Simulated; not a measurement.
# GaNH₃ (doublet): PBE, r2SCAN, PBE0, B3LYP, wB97M-V, B2PLYP, RPA-PBE over vertical spin and charge gaps, cc-pVTZ, part 2 of 3

Gaussian basis; cc-pVTZ, all electrons in the functionals, frozen cores in the correlation of double hybrids and RPA. Earlier steps stand in the parts before.

### 12 PBE0, charge 1, singlet

Input file in.yaml:

```yaml
crystal:
  periodic: [false, false, false]
  atoms:
    - {symbol: N, position_ang: [0.000000, 0.000000, 1.484201]}
    - {symbol: Ga, position_ang: [0.000000, 0.000000, -0.305855]}
    - {symbol: H, position_ang: [0.000000, 0.000000, 2.490372]}
    - {symbol: H, position_ang: [0.000000, 1.403312, -0.979106]}
    - {symbol: H, position_ang: [0.000000, -1.403312, -0.979106]}
basis:
  gaussian: {orbitals: cc-pVTZ}
total_charge: 1
magnetization: {spin_polarized: true, initial_magnetization: 0}
hamiltonian: {xc: {name: PBE0}}
output: {forces: true, orbitals: {seedname: orbitals}}
```

The run is started by

```console
$ dft run in.yaml --threads 1 --pin off --events-out ev --progress --plain --max-ram 4096MiB --backend cpu
```

Standard output, cut to the lines that bear on the results:

```text
Functional definition: PBE0
  name "PBE0"
  cite "Adamo & Barone, J. Chem. Phys. 110, 6158 (1999) doi:10.1063/1.478522"
  cite "Perdew, Burke & Ernzerhof, Phys. Rev. Lett. 77, 3865 (1996) doi:10.1103/PhysRevLett.77.3865"
  parent pbe
[...]
758 factors; their error is unknown
[...]
mean field -53897.61220525 eV, -1980.7007154293 hartree, gradient 5.5e-6 eV, S^2 0.916336; 6 other end points of the search recorded, 0 dependent functions left out
[...]
Atom 1 at     0.000000     0.000000    -0.305855 Å, force    -0.000000    -0.000000    -2.506611 eV/Å
Atom 2 at     0.000000     0.000000     2.490372 Å, force     0.000000    -0.000000     0.875375 eV/Å
Atom 3 at     0.000000     1.403312    -0.979106 Å, force    -0.000001     0.029973     0.237098 eV/Å
Atom 4 at     0.000000    -1.403312    -0.979106 Å, force     0.000001    -0.029973     0.237098 eV/Å
Dipole moment:    -0.000000     0.000000     0.581457 e Å
```

Run time: 14 s. Hardware: 1 thread of AMD EPYC 7R13, shared host; peak memory 0.37 GiB.

From the report: ⟨S²⟩ of the determinant 0.916 (pure singlet: 0.00). The determinant is far from a pure spin state, so its energy mixes those of several spin states (harmless only where they are near-degenerate, as at dissociation).

From charge 0, doublet: +225.2 kcal/mol.

### 13 PBE0, charge 1, triplet

Edit in.yaml of step 12 so:

```diff
@@ -11,3 +11,3 @@
 total_charge: 1
-magnetization: {spin_polarized: true, initial_magnetization: 0}
+magnetization: {spin_polarized: true, initial_magnetization: 2}
 hamiltonian: {xc: {name: PBE0}}
```

The run is started by

```console
$ dft run in.yaml --threads 2 --pin off --events-out ev --progress --plain --max-ram 24576MiB --backend cuda --devices 0, --max-vram 18GiB
```

Standard output, cut to the lines that bear on the results:

```text
Functional definition: PBE0
  name "PBE0"
  cite "Adamo & Barone, J. Chem. Phys. 110, 6158 (1999) doi:10.1063/1.478522"
  cite "Perdew, Burke & Ernzerhof, Phys. Rev. Lett. 77, 3865 (1996) doi:10.1103/PhysRevLett.77.3865"
  parent pbe
[...]
758 factors; their error is unknown
[...]
mean field -53898.05173104 eV, -1980.7168677043 hartree, gradient 1.8e-5 eV, S^2 2.011789; 2 other end points of the search recorded, 0 dependent functions left out
[...]
Atom 1 at     0.000000     0.000000    -0.305855 Å, force    -0.000000     0.000000    -3.520709 eV/Å
Atom 2 at     0.000000     0.000000     2.490372 Å, force     0.000000    -0.000000     0.904544 eV/Å
Atom 3 at     0.000000     1.403312    -0.979106 Å, force     0.000000     0.006725     0.276676 eV/Å
Atom 4 at     0.000000    -1.403312    -0.979106 Å, force     0.000000    -0.006725     0.276676 eV/Å
Dipole moment:    -0.000000    -0.000000     0.687636 e Å
```

Run time: 7.5 s. Hardware: 1 × H100 (card shared with other runs) with 2 threads of AMD EPYC 7R13, shared host; peak host memory 0.79 GiB.

From the report: ⟨S²⟩ of the determinant 2.012 (pure triplet: 2.00).

From charge 0, doublet: +215.1 kcal/mol.

### 14 B3LYP, charge 0, doublet

Edit in.yaml of step 13 so:

```diff
@@ -10,5 +10,3 @@
   gaussian: {orbitals: cc-pVTZ}
-total_charge: 1
-magnetization: {spin_polarized: true, initial_magnetization: 2}
-hamiltonian: {xc: {name: PBE0}}
-output: {forces: true, orbitals: {seedname: orbitals}}
+magnetization: {spin_polarized: true, initial_magnetization: 1}
+hamiltonian: {xc: {name: B3LYP}}
```

Same command.

Standard output, cut to the lines that bear on the results:

```text
Functional definition: B3LYP
  name "B3LYP"
  cite "Stephens, Devlin, Chabalowski & Frisch, J. Phys. Chem. 98, 11623 (1994) doi:10.1021/j100096a001"
  cite "Becke, Phys. Rev. A 38, 3098 (1988) doi:10.1103/PhysRevA.38.3098"
  cite "Lee, Yang & Parr, Phys. Rev. B 37, 785 (1988) doi:10.1103/PhysRevB.37.785"
  cite "Vosko, Wilk & Nusair, Can. J. Phys. 58, 1200 (1980) doi:10.1139/p80-159"
[...]
747 factors; their error is unknown
[...]
mean field -53917.63990874 eV, -1981.4367199574 hartree, gradient 1.9e-5 eV, S^2 0.757067; 1 other end points of the search recorded, 0 dependent functions left out
reference -53917.64013627 eV, -1981.4367283189 hartree; 21, 20 occupied and 94, 95 virtual orbitals, 747 factors
Total energy: -53917.64013627 eV, -1981.4367283189 hartree
```

Wall time 9.5 s (1 × H100 (card shared with other runs) with 2 threads of AMD EPYC 7R13, shared host); peak host memory 0.79 GiB.

From the report: ⟨S²⟩ of the determinant 0.757 (pure doublet: 0.75).

### 15 B3LYP, charge 0, quartet

Edit in.yaml of step 14 so:

```diff
@@ -10,3 +10,3 @@
   gaussian: {orbitals: cc-pVTZ}
-magnetization: {spin_polarized: true, initial_magnetization: 1}
+magnetization: {spin_polarized: true, initial_magnetization: 3}
 hamiltonian: {xc: {name: B3LYP}}
```

Same command.

Standard output, cut to the lines that bear on the results:

```text
Functional definition: B3LYP
  name "B3LYP"
  cite "Stephens, Devlin, Chabalowski & Frisch, J. Phys. Chem. 98, 11623 (1994) doi:10.1021/j100096a001"
  cite "Becke, Phys. Rev. A 38, 3098 (1988) doi:10.1103/PhysRevA.38.3098"
  cite "Lee, Yang & Parr, Phys. Rev. B 37, 785 (1988) doi:10.1103/PhysRevB.37.785"
  cite "Vosko, Wilk & Nusair, Can. J. Phys. 58, 1200 (1980) doi:10.1139/p80-159"
[...]
747 factors; their error is unknown
[...]
mean field -53913.33619868 eV, -1981.2785615297 hartree, gradient 1.4e-5 eV, S^2 3.761132; 1 other end points of the search recorded, 0 dependent functions left out
reference -53913.33642820 eV, -1981.2785699644 hartree; 22, 19 occupied and 93, 96 virtual orbitals, 747 factors
Total energy: -53913.33642820 eV, -1981.2785699644 hartree
```

It took 4.8 s on 1 × H100 (card shared with other runs) with 2 threads of AMD EPYC 7R13, shared host; peak host memory 0.78 GiB.

From the report: ⟨S²⟩ of the determinant 3.761 (pure quartet: 3.75).

From charge 0, doublet: +99.2 kcal/mol.

### 16 B3LYP, charge 1, singlet

Edit in.yaml of step 15 so:

```diff
@@ -10,3 +10,4 @@
   gaussian: {orbitals: cc-pVTZ}
-magnetization: {spin_polarized: true, initial_magnetization: 3}
+total_charge: 1
+magnetization: {spin_polarized: true, initial_magnetization: 0}
 hamiltonian: {xc: {name: B3LYP}}
```

The run is started by

```console
$ dft run in.yaml --threads 1 --pin off --events-out ev --progress --plain --max-ram 4096MiB --backend cpu
```

Standard output, cut to the lines that bear on the results:

```text
Functional definition: B3LYP
  name "B3LYP"
  cite "Stephens, Devlin, Chabalowski & Frisch, J. Phys. Chem. 98, 11623 (1994) doi:10.1021/j100096a001"
  cite "Becke, Phys. Rev. A 38, 3098 (1988) doi:10.1103/PhysRevA.38.3098"
  cite "Lee, Yang & Parr, Phys. Rev. B 37, 785 (1988) doi:10.1103/PhysRevB.37.785"
  cite "Vosko, Wilk & Nusair, Can. J. Phys. 58, 1200 (1980) doi:10.1139/p80-159"
[...]
747 factors; their error is unknown
[...]
mean field -53907.82916341 eV, -1981.0761817165 hartree, gradient 9.7e-6 eV, S^2 0.886328; 7 other end points of the search recorded, 0 dependent functions left out
reference -53907.82938270 eV, -1981.0761897750 hartree; 20, 20 occupied and 95, 95 virtual orbitals, 747 factors
Total energy: -53907.82938270 eV, -1981.0761897750 hartree
```

Wall time 15 s (1 thread of AMD EPYC 7R13, shared host); peak memory 0.37 GiB.

From the report: ⟨S²⟩ of the determinant 0.886 (pure singlet: 0.00). The determinant is far from a pure spin state, so its energy mixes those of several spin states (harmless only where they are near-degenerate, as at dissociation).

From charge 0, doublet: +226.2 kcal/mol.

### 17 B3LYP, charge 1, triplet

Edit in.yaml of step 16 so:

```diff
@@ -11,3 +11,3 @@
 total_charge: 1
-magnetization: {spin_polarized: true, initial_magnetization: 0}
+magnetization: {spin_polarized: true, initial_magnetization: 2}
 hamiltonian: {xc: {name: B3LYP}}
```

The run is started by

```console
$ dft run in.yaml --threads 2 --pin off --events-out ev --progress --plain --max-ram 24576MiB --backend cuda --devices 0, --max-vram 18GiB
```

Standard output, cut to the lines that bear on the results:

```text
Functional definition: B3LYP
  name "B3LYP"
  cite "Stephens, Devlin, Chabalowski & Frisch, J. Phys. Chem. 98, 11623 (1994) doi:10.1021/j100096a001"
  cite "Becke, Phys. Rev. A 38, 3098 (1988) doi:10.1103/PhysRevA.38.3098"
  cite "Lee, Yang & Parr, Phys. Rev. B 37, 785 (1988) doi:10.1103/PhysRevB.37.785"
  cite "Vosko, Wilk & Nusair, Can. J. Phys. 58, 1200 (1980) doi:10.1139/p80-159"
[...]
747 factors; their error is unknown
[...]
mean field -53908.19191346 eV, -1981.0895125348 hartree, gradient 3.5e-5 eV, S^2 2.010881; 3 other end points of the search recorded, 0 dependent functions left out
reference -53908.19213096 eV, -1981.0895205277 hartree; 21, 19 occupied and 94, 96 virtual orbitals, 747 factors
Total energy: -53908.19213096 eV, -1981.0895205277 hartree
```

Wall time 5.5 s (1 × H100 (card shared with other runs) with 2 threads of AMD EPYC 7R13, shared host); peak host memory 0.79 GiB.

From the report: ⟨S²⟩ of the determinant 2.011 (pure triplet: 2.00).

From charge 0, doublet: +217.9 kcal/mol.

### 18 wB97M-V, charge 0, doublet

Edit in.yaml of step 17 so:

```diff
@@ -10,4 +10,4 @@
   gaussian: {orbitals: cc-pVTZ}
-total_charge: 1
-magnetization: {spin_polarized: true, initial_magnetization: 2}
-hamiltonian: {xc: {name: B3LYP}}
+magnetization: {spin_polarized: true, initial_magnetization: 1}
+hamiltonian: {xc: {name: wB97M-V}}
+output: {orbitals: {seedname: orbitals}}
```

Same command.

Standard output, cut to the lines that bear on the results:

```text
Functional definition: wB97M-V
  name "wB97M-V"
  cite "Mardirossian & Head-Gordon, J. Chem. Phys. 144, 214110 (2016) doi:10.1063/1.4952647"
  cite "Becke, J. Chem. Phys. 107, 8554 (1997) doi:10.1063/1.475007"
  cite "Vydrov & Van Voorhis, J. Chem. Phys. 133, 244103 (2010) doi:10.1063/1.3521275"
  # Of w^i u^j: cxij and so on, Table III.
[...]
  gx(w, u) = 1 - cx + cx01*u + cx10*w
[...]
      + integral(e_c_pw_mod_opposite_spin*gos(b97_w_opposite, b97_u_opposite)) + vv10(b, c)
735 factors; their error is unknown
171 factors; integrals over basis functions are off by at most 1.8e-5 eV
[...]
mean field -53912.45063433 eV, -1981.2460176399 hartree, gradient 2.5e-5 eV, S^2 0.757109; 1 other end points of the search recorded, 0 dependent functions left out
reference -53912.45068172 eV, -1981.2460193815 hartree; 21, 20 occupied and 94, 95 virtual orbitals, 735 factors
Total energy: -53912.45068172 eV, -1981.2460193815 hartree
```

It took 14 s on 1 × H100 (card shared with other runs) with 2 threads of AMD EPYC 7R13, shared host; peak host memory 0.88 GiB.

From the report: ⟨S²⟩ of the determinant 0.757 (pure doublet: 0.75).

### 19 wB97M-V, charge 0, quartet

Edit in.yaml of step 18 so:

```diff
@@ -10,4 +10,4 @@
   gaussian: {orbitals: cc-pVTZ}
-magnetization: {spin_polarized: true, initial_magnetization: 1}
+magnetization: {spin_polarized: true, initial_magnetization: 3}
 hamiltonian: {xc: {name: wB97M-V}}
-output: {orbitals: {seedname: orbitals}}
+output: {forces: true, orbitals: {seedname: orbitals}}
```

The command is unchanged.

Standard output:

```text
Functional definition: wB97M-V
  name "wB97M-V"
  cite "Mardirossian & Head-Gordon, J. Chem. Phys. 144, 214110 (2016) doi:10.1063/1.4952647"
  cite "Becke, J. Chem. Phys. 107, 8554 (1997) doi:10.1063/1.475007"
  cite "Vydrov & Van Voorhis, J. Chem. Phys. 133, 244103 (2010) doi:10.1063/1.3521275"
  # Of w^i u^j: cxij and so on, Table III.
  parameter omega = 0.3/bohr
  parameter cx = 0.15
  parameter cx01 = 1.007
  parameter cx10 = 0.259
  parameter css00 = 0.443
  parameter css04 = -1.437
  parameter css10 = -4.535
  parameter css20 = -3.390
  parameter css43 = 4.278
  parameter cos00 = 1.000
  parameter cos10 = 1.358
  parameter cos20 = 2.924
  parameter cos21 = -8.812
  parameter cos60 = -1.390
  parameter cos61 = 9.142
  parameter b = 6.0
  parameter c = 0.01
  gx(w, u) = 1 - cx + cx01*u + cx10*w
  gss(w, u) = css00 + css04*u^4 + css10*w + css20*w^2 + css43*w^4*u^3
  gos(w, u) = cos00 + cos10*w + (cos20 + cos21*u)*w^2 + (cos60 + cos61*u)*w^6
  exchange = spin_sum(e_x_unif_sr(omega)*gx(b97_w, b97_u_x)) + cx*exact_x_sr(omega) + exact_x_lr(omega)
  correlation = spin_sum(e_c_pw_mod_same_spin*gss(b97_w, b97_u_same))
      + integral(e_c_pw_mod_opposite_spin*gos(b97_w_opposite, b97_u_opposite)) + vv10(b, c)
735 factors; their error is unknown
171 factors; integrals over basis functions are off by at most 1.8e-5 eV
mean field evaluation 1: about -53906.8042 eV, gradient 1.7e1 eV
mean field evaluation 2: about -53907.2070 eV, gradient 1.4e1 eV
mean field evaluation 4: about -53907.8558 eV, gradient 7.6e-1 eV
mean field evaluation 8: about -53907.8768 eV, gradient 8.6e-2 eV
mean field evaluation 16: about -53907.9898 eV, gradient 5.2e-5 eV
mean field -53907.98976026 eV, -1981.0820835417 hartree, gradient 5.2e-5 eV, S^2 3.761535; 0 other end points of the search recorded, 0 dependent functions left out
the calculation of the forces begins
reference -53907.98980335 eV, -1981.0820851251 hartree; 22, 19 occupied and 93, 96 virtual orbitals, 735 factors
Total energy: -53907.98980335 eV, -1981.0820851251 hartree
Atom 0 at     0.000000     0.000000     1.484201 Å, force    -0.000000    -0.000000     3.420552 eV/Å
Atom 1 at     0.000000     0.000000    -0.305855 Å, force    -0.000000     0.000000    -4.606076 eV/Å
Atom 2 at     0.000000     0.000000     2.490372 Å, force     0.000000     0.000000     0.492604 eV/Å
Atom 3 at     0.000000     1.403312    -0.979106 Å, force     0.000000    -0.096244     0.346461 eV/Å
Atom 4 at     0.000000    -1.403312    -0.979106 Å, force     0.000000     0.096244     0.346461 eV/Å
Dipole moment:    -0.000000    -0.000000     0.982142 e Å
```

It took 12 s on 1 × H100 (card shared with other runs) with 2 threads of AMD EPYC 7R13, shared host; peak host memory 0.86 GiB.

From the report: ⟨S²⟩ of the determinant 3.762 (pure quartet: 3.75).

From charge 0, doublet: +102.9 kcal/mol.

### 20 wB97M-V, charge 1, singlet

Edit in.yaml of step 19 so:

```diff
@@ -10,3 +10,4 @@
   gaussian: {orbitals: cc-pVTZ}
-magnetization: {spin_polarized: true, initial_magnetization: 3}
+total_charge: 1
+magnetization: {spin_polarized: true, initial_magnetization: 0}
 hamiltonian: {xc: {name: wB97M-V}}
```

The run is started by

```console
$ dft run in.yaml --threads 1 --pin off --events-out ev --progress --plain --max-ram 4096MiB --backend cpu
```

Standard output:

```text
Functional definition: wB97M-V
  name "wB97M-V"
  cite "Mardirossian & Head-Gordon, J. Chem. Phys. 144, 214110 (2016) doi:10.1063/1.4952647"
  cite "Becke, J. Chem. Phys. 107, 8554 (1997) doi:10.1063/1.475007"
  cite "Vydrov & Van Voorhis, J. Chem. Phys. 133, 244103 (2010) doi:10.1063/1.3521275"
  # Of w^i u^j: cxij and so on, Table III.
  parameter omega = 0.3/bohr
  parameter cx = 0.15
  parameter cx01 = 1.007
  parameter cx10 = 0.259
  parameter css00 = 0.443
  parameter css04 = -1.437
  parameter css10 = -4.535
  parameter css20 = -3.390
  parameter css43 = 4.278
  parameter cos00 = 1.000
  parameter cos10 = 1.358
  parameter cos20 = 2.924
  parameter cos21 = -8.812
  parameter cos60 = -1.390
  parameter cos61 = 9.142
  parameter b = 6.0
  parameter c = 0.01
  gx(w, u) = 1 - cx + cx01*u + cx10*w
  gss(w, u) = css00 + css04*u^4 + css10*w + css20*w^2 + css43*w^4*u^3
  gos(w, u) = cos00 + cos10*w + (cos20 + cos21*u)*w^2 + (cos60 + cos61*u)*w^6
  exchange = spin_sum(e_x_unif_sr(omega)*gx(b97_w, b97_u_x)) + cx*exact_x_sr(omega) + exact_x_lr(omega)
  correlation = spin_sum(e_c_pw_mod_same_spin*gss(b97_w, b97_u_same))
      + integral(e_c_pw_mod_opposite_spin*gos(b97_w_opposite, b97_u_opposite)) + vv10(b, c)
735 factors; their error is unknown
171 factors; integrals over basis functions are off by at most 1.8e-5 eV
mean field evaluation 1: about -53868.3136 eV, gradient 7.8e1 eV
mean field evaluation 2: about -53761.5870 eV, gradient 1.3e2 eV
mean field evaluation 4: about -53900.9410 eV, gradient 1.2e1 eV
mean field evaluation 8: about -53901.8820 eV, gradient 2.8e-1 eV
mean field evaluation 16: about -53901.9955 eV, gradient 3.1e-5 eV
mean field evaluation 32: about -53902.4470 eV, gradient 6.1e-6 eV
mean field -53902.44699546 eV, -1980.8783906923 hartree, gradient 5.5e-7 eV, S^2 0.876351; 6 other end points of the search recorded, 0 dependent functions left out
the calculation of the forces begins
reference -53902.44704287 eV, -1980.8783924346 hartree; 20, 20 occupied and 95, 95 virtual orbitals, 735 factors
Total energy: -53902.44704287 eV, -1980.8783924346 hartree
Atom 0 at     0.000000     0.000000     1.484201 Å, force    -0.000000    -0.000000     1.269210 eV/Å
Atom 1 at     0.000000     0.000000    -0.305855 Å, force     0.000000    -0.000000    -2.848981 eV/Å
Atom 2 at     0.000000     0.000000     2.490372 Å, force    -0.000000     0.000000     0.836688 eV/Å
Atom 3 at     0.000000     1.403312    -0.979106 Å, force     0.000000    -0.111751     0.371541 eV/Å
Atom 4 at     0.000000    -1.403312    -0.979106 Å, force    -0.000000     0.111751     0.371541 eV/Å
Dipole moment:    -0.000000     0.000000     0.622615 e Å
```

Wall time 55 s (1 thread of AMD EPYC 7R13, shared host); peak memory 0.47 GiB.

From the report: ⟨S²⟩ of the determinant 0.876 (pure singlet: 0.00). The determinant is far from a pure spin state, so its energy mixes those of several spin states (harmless only where they are near-degenerate, as at dissociation).

From charge 0, doublet: +230.7 kcal/mol.

### 21 wB97M-V, charge 1, triplet

Edit in.yaml of step 20 so:

```diff
@@ -11,3 +11,3 @@
 total_charge: 1
-magnetization: {spin_polarized: true, initial_magnetization: 0}
+magnetization: {spin_polarized: true, initial_magnetization: 2}
 hamiltonian: {xc: {name: wB97M-V}}
```

The run is started by

```console
$ dft run in.yaml --threads 2 --pin off --events-out ev --progress --plain --max-ram 24576MiB --backend cuda --devices 0, --max-vram 18GiB
```

Standard output:

```text
Functional definition: wB97M-V
  name "wB97M-V"
  cite "Mardirossian & Head-Gordon, J. Chem. Phys. 144, 214110 (2016) doi:10.1063/1.4952647"
  cite "Becke, J. Chem. Phys. 107, 8554 (1997) doi:10.1063/1.475007"
  cite "Vydrov & Van Voorhis, J. Chem. Phys. 133, 244103 (2010) doi:10.1063/1.3521275"
  # Of w^i u^j: cxij and so on, Table III.
  parameter omega = 0.3/bohr
  parameter cx = 0.15
  parameter cx01 = 1.007
  parameter cx10 = 0.259
  parameter css00 = 0.443
  parameter css04 = -1.437
  parameter css10 = -4.535
  parameter css20 = -3.390
  parameter css43 = 4.278
  parameter cos00 = 1.000
  parameter cos10 = 1.358
  parameter cos20 = 2.924
  parameter cos21 = -8.812
  parameter cos60 = -1.390
  parameter cos61 = 9.142
  parameter b = 6.0
  parameter c = 0.01
  gx(w, u) = 1 - cx + cx01*u + cx10*w
  gss(w, u) = css00 + css04*u^4 + css10*w + css20*w^2 + css43*w^4*u^3
  gos(w, u) = cos00 + cos10*w + (cos20 + cos21*u)*w^2 + (cos60 + cos61*u)*w^6
  exchange = spin_sum(e_x_unif_sr(omega)*gx(b97_w, b97_u_x)) + cx*exact_x_sr(omega) + exact_x_lr(omega)
  correlation = spin_sum(e_c_pw_mod_same_spin*gss(b97_w, b97_u_same))
      + integral(e_c_pw_mod_opposite_spin*gos(b97_w_opposite, b97_u_opposite)) + vv10(b, c)
735 factors; their error is unknown
171 factors; integrals over basis functions are off by at most 1.8e-5 eV
mean field evaluation 1: about -53871.7102 eV, gradient 7.4e1 eV
mean field evaluation 2: about -53758.5751 eV, gradient 1.2e2 eV
mean field evaluation 4: about -53898.0895 eV, gradient 5.6e0 eV
mean field evaluation 8: about -53899.4063 eV, gradient 9.1e-1 eV
mean field evaluation 16: about -53902.9384 eV, gradient 2.1e-1 eV
mean field evaluation 32: about -53899.8203 eV, gradient 2.2e0 eV
mean field -53903.05309120 eV, -1980.9006642998 hartree, gradient 1.9e-5 eV, S^2 2.009960; 2 other end points of the search recorded, 0 dependent functions left out
the calculation of the forces begins
reference -53903.05313813 eV, -1980.9006660248 hartree; 21, 19 occupied and 94, 96 virtual orbitals, 735 factors
Total energy: -53903.05313813 eV, -1980.9006660248 hartree
Atom 0 at     0.000000     0.000000     1.484201 Å, force     0.000000    -0.000000     2.401176 eV/Å
Atom 1 at     0.000000     0.000000    -0.305855 Å, force     0.000000     0.000000    -4.094147 eV/Å
Atom 2 at     0.000000     0.000000     2.490372 Å, force    -0.000000     0.000000     0.878515 eV/Å
Atom 3 at     0.000000     1.403312    -0.979106 Å, force     0.000000    -0.140863     0.407228 eV/Å
Atom 4 at     0.000000    -1.403312    -0.979106 Å, force     0.000000     0.140863     0.407228 eV/Å
Dipole moment:    -0.000000    -0.000000     0.753238 e Å
```

It took 14 s on 1 × H100 (card shared with other runs) with 2 threads of AMD EPYC 7R13, shared host; peak host memory 0.9 GiB.

From the report: ⟨S²⟩ of the determinant 2.010 (pure triplet: 2.00).

From charge 0, doublet: +216.7 kcal/mol.

(Continued in part 3 of 3.)
